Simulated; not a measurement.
# Rb2O3: lattice vibrations and screening, part 3 of 3

This session takes Rb2O3 and sets out to tighten the relaxation for response calculations, get the zone-centre modes and read the electric field gradients at the nuclei.

DFT PBEsol, scalar-relativistic, plane waves, PAW. The steps go on from the part before.

### Step 4. Field gradients

File input.yaml:

```yaml
crystal:
  lattice:
    - [-4.5722637948, 4.5722637948, 4.5722637948]
    - [4.5722637948, -4.5722637948, 4.5722637948]
    - [4.5722637948, 4.5722637948, -4.5722637948]
  atoms:
    - { symbol: Rb, position: [0.894444735, 0.894444735, 0.894444735] }
    - { symbol: Rb, position: [0.105555265, 0.5, 0.0] }
    - { symbol: Rb, position: [0.5, 0.0, 0.605555265] }
    - { symbol: Rb, position: [0.0, 0.105555265, 0.5] }
    - { symbol: Rb, position: [0.605555265, 0.5, 0.0] }
    - { symbol: Rb, position: [0.394444735, 0.394444735, 0.394444735] }
    - { symbol: Rb, position: [0.0, 0.605555265, 0.5] }
    - { symbol: Rb, position: [0.5, 0.0, 0.105555265] }
    - { symbol: O, position: [0.25, 0.2005345513, 0.9505345513] }
    - { symbol: O, position: [0.7994654487, 0.25, 0.0494654487] }
    - { symbol: O, position: [0.75, 0.2994654487, 0.5494654487] }
    - { symbol: O, position: [0.7005345513, 0.75, 0.4505345513] }
    - { symbol: O, position: [0.9505345513, 0.25, 0.2005345513] }
    - { symbol: O, position: [0.0494654487, 0.7994654487, 0.25] }
    - { symbol: O, position: [0.5494654487, 0.75, 0.2994654487] }
    - { symbol: O, position: [0.4505345513, 0.7005345513, 0.75] }
    - { symbol: O, position: [0.75, 0.4505345513, 0.7005345513] }
    - { symbol: O, position: [0.2005345513, 0.9505345513, 0.25] }
    - { symbol: O, position: [0.25, 0.0494654487, 0.7994654487] }
    - { symbol: O, position: [0.2994654487, 0.5494654487, 0.75] }
basis:
  ecutwfc: 420
kpoints:
  mp_grid: { grid: [6, 6, 6] }
hamiltonian:
  xc: pbesol
scf:
  occupations: { method: fermi_dirac, width: 0.15 }
output:
  forces: true
  stress: true
  eigenvalues: true
  efg: {}
checkpoint:
  read: start.run
  write: ck
  compress: false
  write_wavefunctions: false
  write_every: 100000
```

Launch:

```
$ dft run input.yaml --threads 8 --pin off --max-ram 22528MiB --backend cpu --events-out ev --progress --plain --runs-dir out
```

The log of the run:

```text
Warning: RAYON_NUM_THREADS=8 ignored (pool sized by the plan → 8); use --threads N
band count auto-derived: 94 (N_el = 144.0; filled up to band 72; 92 by the electrons, moments and atoms)
Rb: output.efg is read without spin–orbit coupling, which moves field gradients at and beside such atoms by some per cent and up to a factor of two; PAW files take it under magnetization.noncollinear and magnetization.spin_orbit
Engine: dft, x86_64-unknown-linux-gnu
Pseudopotentials: kind: paw
Pseudopotential: Rb, paw, valence charge 9, recommended cutoff 420 eV (normal), Rb.paw
Pseudopotential: O, paw, valence charge 6, recommended cutoff 420 eV (normal), O.paw
Functional definition: PBEsol
  exchange = pbesol_x
  correlation = pbesol_c
Crystal: 20 atoms, lattice volume = 382.344 Å³
Basis set: ecut = 420 eV, 7419 PW (Γ), exchange–correlation on 108×108×108 points (8 copies of the dense FFT grid, shifted against one another)
Bands: 94, of which v1, the nominal top of the filled ones, is band 72 counted from 1 (71 counted from 0)
Symmetry: 24 space group operations
Space group: I-43d (ITA 220), of the structure as read, at distance tolerance 7.3e-5 Å
k-points: 16 of 216 (time reversal used)
Non-local potential: Rb, projectors of the file, l = 0: 3, l = 1: 2, l = 2: 2
Non-local potential: O, projectors of the file, l = 0: 2, l = 1: 2, l = 2: 1
PAW form: soft (Blöchl's): semilocal exchange-correlation on the pseudo side does not see the compensation charge
PAW frozen core: Rb, regenerated for the run's functional, and the local potential with it (the file was generated under x = pbe(κ = 0.804, μ = 0.2195149727645171), c = pbe(β = 0.06672455060314922))
PAW frozen core: O, regenerated for the run's functional, and the local potential with it (the file was generated under x = pbe(κ = 0.804, μ = 0.2195149727645171), c = pbe(β = 0.06672455060314922))
PAW one-centre angular grid: Rb, 110 points (default); XC on 64 Gauss nodes
PAW one-centre angular grid: O, 110 points (default); XC on 64 Gauss nodes
Initial density: read from a saved state, or passed on in memory by an earlier SCF of this step, an earlier step, the calling program or the single point that the run made first
Initial wavefunctions: pseudopotential atomic-orbital guess
Functional: x = pbesol(κ = 0.804, μ = 0.12345679012345678), c = pbesol(β = 0.046)
iter 1 solved again at ethr=3.12e-8 eV; its pass at ethr=3.10e-3 eV (dr2=4.49e-5 eV) is discarded
SCF iter   1: F=—  HF=-32455.235772 eV  |F-HF|=—  |Δ(HF+E_count)|=         —  Δρ=3.35e-7  dr2=3.71e-10  ethr=3.12e-8  ⟨swp⟩=4.2  Hψ=11565  notcnv=0
eigensolver tolerance schedule: the retry pair's looser diagonalisation over-reported the residual by 121020.32 of it (diagonalisation noise at an unbounded share of the residual, at the tolerance the schedule requests for it); recorded, not acted on — ethr = c·dr2/N_el stays at c = 1.0e-1
preconditioner: auto → LDOS  [insulator: Δε(μ)=3.381 eV  Ē_g=12.808 eV  σ=0.150 eV  W_gap=0.67  n_scr=78 (ndim 8)  ℏωp=20.5 eV  f_vac=0.045  D(μ)=20.88/eV (n_scr^D=200)  ε∞_Penn≈3.5  β→1.0]
SCF iter   2: F=-32455.235771 eV  HF=-32455.235771 eV  |F-HF|=3.82e-10  |Δ(HF+E_count)|=   1.89e-6  Δρ=4.35e-7  dr2=5.03e-10  ethr=1.00e-12  ⟨swp⟩=12.1  Hψ=7918  notcnv=0
SCF 1 converged in 2 iterations: F = -32455.235771 eV  dr2 = 5.03e-10
SCF converged after 2 iterations
Free energy (F): -32455.235771 eV
Harris-Foulkes:  -32455.235771 eV  (|F-HF|=3.82e-10)
Internal energy: -32453.735730 eV  (E = F + TS)
E sigma→0 (E₀):  -32454.485750 eV
Entropy (-TS):   -1.500041 eV (-75.002 meV/atom)
Fermi energy:    5.453652 eV
--- Per-component energies (eV) ---
  E_band       = -752.695798
  E_kinetic    = 3623.061017
  E_local      = -8873.110813  (includes V_loc(G=0)·N_el)
  E_nonlocal   = 1981.370613
  E_hartree    = 2721.606169
  E_xc         = -1904.096750
  E_vxc        = -2205.931961  (∫ρ·V_xc dr)
  E_paw        = -22372.311948  (= ΣΔE_a)
  E_vpaw       = -721.324057  (= ΣTr[D̂ρ^β])
  E_aug_tail   = 0.027697  (compensation charges beyond the density's cutoff)
  E_ewald      = -7631.694535
  E_core_change = 1.412821  (= ΣΔE_core)
  E_smearing   = -1.500041  (= −TS)
  E_closure    = 0.000000  (closes the sum)
  Σ components = -32455.235771   (vs F -32455.235771, Δ=0.00e0)
--- Forces (eV/Å), atoms counted from 1 ---
  atom   1  Rb    -0.00000220    -0.00000220    -0.00000220
  atom   2  Rb    -0.00000220     0.00000220     0.00000220
  atom   3  Rb     0.00000220     0.00000220    -0.00000220
  atom   4  Rb     0.00000220    -0.00000220     0.00000220
  atom   5  Rb    -0.00000220     0.00000220     0.00000220
  atom   6  Rb    -0.00000220    -0.00000220    -0.00000220
  atom   7  Rb     0.00000220    -0.00000220     0.00000220
  atom   8  Rb     0.00000220     0.00000220    -0.00000220
  atom   9  O     -0.00002501     0.00000000    -0.00000000
  atom  10  O      0.00000000     0.00002501     0.00000000
  atom  11  O      0.00002501    -0.00000000    -0.00000000
  atom  12  O     -0.00000000    -0.00002501     0.00000000
  atom  13  O     -0.00000000    -0.00002501     0.00000000
  atom  14  O     -0.00000000    -0.00000000     0.00002501
  atom  15  O      0.00000000     0.00002501     0.00000000
  atom  16  O      0.00000000     0.00000000    -0.00002501
  atom  17  O     -0.00002501     0.00000000    -0.00000000
  atom  18  O     -0.00000000    -0.00000000    -0.00002501
  atom  19  O      0.00002501     0.00000000    -0.00000000
  atom  20  O     -0.00000000    -0.00000000     0.00002501
  max |Σ_I F_I| component: 7.36e-18 eV/Å
--- Stress (GPa, compression-positive) ---
        0.002887      -0.000000       0.000000
        0.000000       0.002887      -0.000000
        0.000000       0.000000       0.002887
  P = ⅓ Tr σ = 0.0029 GPa (0.029 kbar)
--- PAW observables at the nuclei: V_zz in 10²¹ V/m², potentials from the cell's mean, atoms counted from 1 ---
  atom   1  Rb V_zz =    -4.987317   η = 0.0000   by run symmetry: allowed
            electrostatic potential = -5305.618765 V   contact ρ = none
  atom   2  Rb V_zz =    -4.987317   η = 0.0000   by run symmetry: allowed
            electrostatic potential = -5305.618765 V   contact ρ = none
  atom   3  Rb V_zz =    -4.987317   η = 0.0000   by run symmetry: allowed
            electrostatic potential = -5305.618765 V   contact ρ = none
  atom   4  Rb V_zz =    -4.987317   η = 0.0000   by run symmetry: allowed
            electrostatic potential = -5305.618765 V   contact ρ = none
  atom   5  Rb V_zz =    -4.987317   η = 0.0000   by run symmetry: allowed
            electrostatic potential = -5305.618765 V   contact ρ = none
  atom   6  Rb V_zz =    -4.987317   η = 0.0000   by run symmetry: allowed
            electrostatic potential = -5305.618765 V   contact ρ = none
  atom   7  Rb V_zz =    -4.987317   η = 0.0000   by run symmetry: allowed
            electrostatic potential = -5305.618765 V   contact ρ = none
  atom   8  Rb V_zz =    -4.987317   η = 0.0000   by run symmetry: allowed
            electrostatic potential = -5305.618765 V   contact ρ = none
  atom   9  O  V_zz =   +24.209044   η = 0.0491   by run symmetry: allowed
            electrostatic potential = -619.449134 V   contact ρ = none
  atom  10  O  V_zz =   +24.209044   η = 0.0491   by run symmetry: allowed
            electrostatic potential = -619.449134 V   contact ρ = none
  atom  11  O  V_zz =   +24.209044   η = 0.0491   by run symmetry: allowed
            electrostatic potential = -619.449134 V   contact ρ = none
  atom  12  O  V_zz =   +24.209044   η = 0.0491   by run symmetry: allowed
            electrostatic potential = -619.449134 V   contact ρ = none
  atom  13  O  V_zz =   +24.209044   η = 0.0491   by run symmetry: allowed
            electrostatic potential = -619.449134 V   contact ρ = none
  atom  14  O  V_zz =   +24.209044   η = 0.0491   by run symmetry: allowed
            electrostatic potential = -619.449134 V   contact ρ = none
  atom  15  O  V_zz =   +24.209044   η = 0.0491   by run symmetry: allowed
            electrostatic potential = -619.449134 V   contact ρ = none
  atom  16  O  V_zz =   +24.209044   η = 0.0491   by run symmetry: allowed
            electrostatic potential = -619.449134 V   contact ρ = none
  atom  17  O  V_zz =   +24.209044   η = 0.0491   by run symmetry: allowed
            electrostatic potential = -619.449134 V   contact ρ = none
  atom  18  O  V_zz =   +24.209044   η = 0.0491   by run symmetry: allowed
            electrostatic potential = -619.449134 V   contact ρ = none
  atom  19  O  V_zz =   +24.209044   η = 0.0491   by run symmetry: allowed
            electrostatic potential = -619.449134 V   contact ρ = none
  atom  20  O  V_zz =   +24.209044   η = 0.0491   by run symmetry: allowed
            electrostatic potential = -619.449134 V   contact ρ = none
--- Band table (eV; the first three rows and the last of 16) ---
  k-point 0: bands = ["-20.7419", "-20.6121", "-20.6043", "-20.6043", "-20.6043", "-20.5895", "-20.5895", "-20.5895", "-16.8208", "-16.8208", "-16.8208", "-16.8097", "-16.8097", "-16.7572", "-9.0042", "-8.7059", "-8.7059", "-8.6574", "-8.6574", "-8.6574", "-5.2344", "-5.2344", "-5.2344", "-5.0416", "-5.0416", "-5.0416", "-4.9995", "-4.9995", "-4.8936", "-4.8936", "-4.8364", "-4.8364", "-4.8364", "-4.6467", "-4.6467", "-4.6467", "-4.5611", "-4.5466", "-4.5466", "-4.5466", "-4.5262", "-4.5262", "-4.5262", "-4.5162", "-0.8357", "-0.5740", "-0.5740", "-0.4194", "-0.4194", "-0.4194", "0.6711", "0.6711", "0.6711", "0.6775", "0.6775", "0.6775", "0.7714", "0.7714", "0.7714", "0.8233", "0.8233", "0.8233", "4.8611", "4.8611", "4.8611", "5.2695", "5.2695", "5.2695", "5.2741", "5.2741", "5.2741", "5.3248", "5.3248", "5.3248", "8.7257", "10.0781", "10.0781", "10.0781", "10.3167", "10.3167", "10.5332", "10.6215", "10.6215", "10.6215", "11.0196", "11.0196", "11.9203", "11.9203", "11.9762", "11.9762", "11.9762", "12.0614", "13.1373", "13.1373"]
  k-point 1: bands = ["-20.7331", "-20.6179", "-20.6128", "-20.6094", "-20.6031", "-20.5895", "-20.5851", "-20.5850", "-16.8205", "-16.8201", "-16.8186", "-16.8083", "-16.8081", "-16.7628", "-8.9781", "-8.7124", "-8.7054", "-8.6689", "-8.6648", "-8.6633", "-5.2377", "-5.2157", "-5.2139", "-5.1392", "-5.0592", "-5.0397", "-5.0061", "-4.9929", "-4.8619", "-4.8557", "-4.8521", "-4.8423", "-4.7889", "-4.6624", "-4.6435", "-4.6373", "-4.6348", "-4.5479", "-4.5363", "-4.5339", "-4.5270", "-4.5216", "-4.5108", "-4.4832", "-0.8147", "-0.5823", "-0.5743", "-0.4369", "-0.4280", "-0.4189", "0.5738", "0.5751", "0.6763", "0.6815", "0.7537", "0.7576", "0.7653", "0.7777", "0.7886", "0.7975", "0.8291", "0.8376", "4.8710", "4.8827", "4.9015", "5.2178", "5.2186", "5.2513", "5.2611", "5.2940", "5.3004", "5.3193", "5.3194", "5.3299", "8.8234", "9.9548", "10.0691", "10.1295", "10.2838", "10.4112", "10.4528", "10.7110", "10.7281", "10.8717", "10.9339", "10.9361", "11.8434", "11.9401", "12.0080", "12.0209", "12.0239", "12.2862", "12.6880", "12.8449"]
  k-point 2: bands = ["-20.7090", "-20.6424", "-20.6188", "-20.6164", "-20.5999", "-20.5916", "-20.5795", "-20.5793", "-16.8190", "-16.8182", "-16.8112", "-16.8061", "-16.8048", "-16.7772", "-8.9084", "-8.7430", "-8.7027", "-8.6927", "-8.6782", "-8.6770", "-5.2602", "-5.2380", "-5.1774", "-5.1646", "-5.0494", "-5.0438", "-5.0177", "-4.9860", "-4.9136", "-4.8611", "-4.8464", "-4.7673", "-4.7642", "-4.6977", "-4.6647", "-4.6581", "-4.6055", "-4.5585", "-4.5498", "-4.5258", "-4.5087", "-4.5042", "-4.4811", "-4.4714", "-0.7451", "-0.5976", "-0.5664", "-0.4896", "-0.4522", "-0.4341", "0.5304", "0.5392", "0.6733", "0.6746", "0.6872", "0.7210", "0.7559", "0.7802", "0.8350", "0.8451", "0.8706", "0.8796", "4.9057", "4.9327", "4.9999", "5.1680", "5.1825", "5.1869", "5.2313", "5.2581", "5.2826", "5.3213", "5.3232", "5.3363", "9.0940", "9.7828", "10.0862", "10.1071", "10.2776", "10.4734", "10.5860", "10.7310", "10.7376", "10.9081", "10.9580", "11.1545", "11.7945", "11.9485", "12.0988", "12.1419", "12.1994", "12.2205", "12.5678", "12.6789"]
  k-point 15: bands = ["-20.6352", "-20.6352", "-20.6352", "-20.6352", "-20.6352", "-20.6352", "-20.5635", "-20.5635", "-16.8060", "-16.8060", "-16.8060", "-16.8060", "-16.8060", "-16.8060", "-8.7332", "-8.7332", "-8.7332", "-8.7332", "-8.7332", "-8.7332", "-5.1259", "-5.1259", "-5.1259", "-5.1259", "-5.1259", "-5.1259", "-4.8240", "-4.8240", "-4.7730", "-4.7730", "-4.7730", "-4.7730", "-4.7730", "-4.7730", "-4.6917", "-4.6917", "-4.6917", "-4.6917", "-4.6105", "-4.6105", "-4.6105", "-4.6105", "-4.6105", "-4.6105", "-0.5302", "-0.5302", "-0.5302", "-0.5302", "-0.5302", "-0.5302", "0.7073", "0.7073", "0.7073", "0.7073", "0.7073", "0.7073", "0.7213", "0.7213", "0.7213", "0.7213", "0.8698", "0.8698", "4.9765", "4.9765", "5.2095", "5.2095", "5.2095", "5.2095", "5.2095", "5.2095", "5.2574", "5.2574", "5.2574", "5.2574", "9.8375", "9.8375", "9.8375", "9.8375", "9.8375", "9.8375", "10.9986", "10.9986", "10.9986", "10.9986", "10.9986", "10.9986", "12.1041", "12.1041", "12.1041", "12.1041", "12.1041", "12.1041", "12.9023", "12.9023"]
```

It took 12 s on 8 threads of Intel Xeon at 2.50GHz (Skylake/Cascade Lake), shared host; peak memory 1.6 GiB.

One row a distinct site:

```csv
atom,V_zz (10²¹ V/m²),η
Rb1,-4.99,0.00
O9,24.21,0.05
```

### Step 5. Results

This closing draws on all 3 parts.

```
             quantity                  value
   optical modes at Γ       29i to 1071 cm⁻¹
largest V_zz, in size  24.21 ×10²¹ V/m² at O
```

**Reading.** 3 of the 57 optical modes at Γ are imaginary, down to 29i cm⁻¹: the structure is a saddle point and would distort without enlarging its cell. The largest field gradient is at O9 (24.21 ×10²¹ V/m²); where the nucleus has a quadrupole moment, the product sets the coupling seen in NMR or NQR. η reaches 0.05, at a site without such an axis as would force it to zero. Spin-orbit coupling is left out, which matters for gradients at heavy nuclei. A semilocal functional can close a small gap, so the metal found here is not certain. With holes in the anion's p shell and no spin polarisation, a magnetic state may well lie lower, so these values are doubtful. In a metal such response values depend on mesh and smearing, which were not converged here. Against the measured lattice constant a of Rb2O3, 9.32265 Å (powder; “Exotic magnetism in the alkali sesquoxides Rb4O6 and Cs4O6”, 2009, arxiv:0904.4338), the calculated 9.145 Å is off by -1.9 %. That is the cell relaxed with PBEsol. The calculation is for a static lattice.
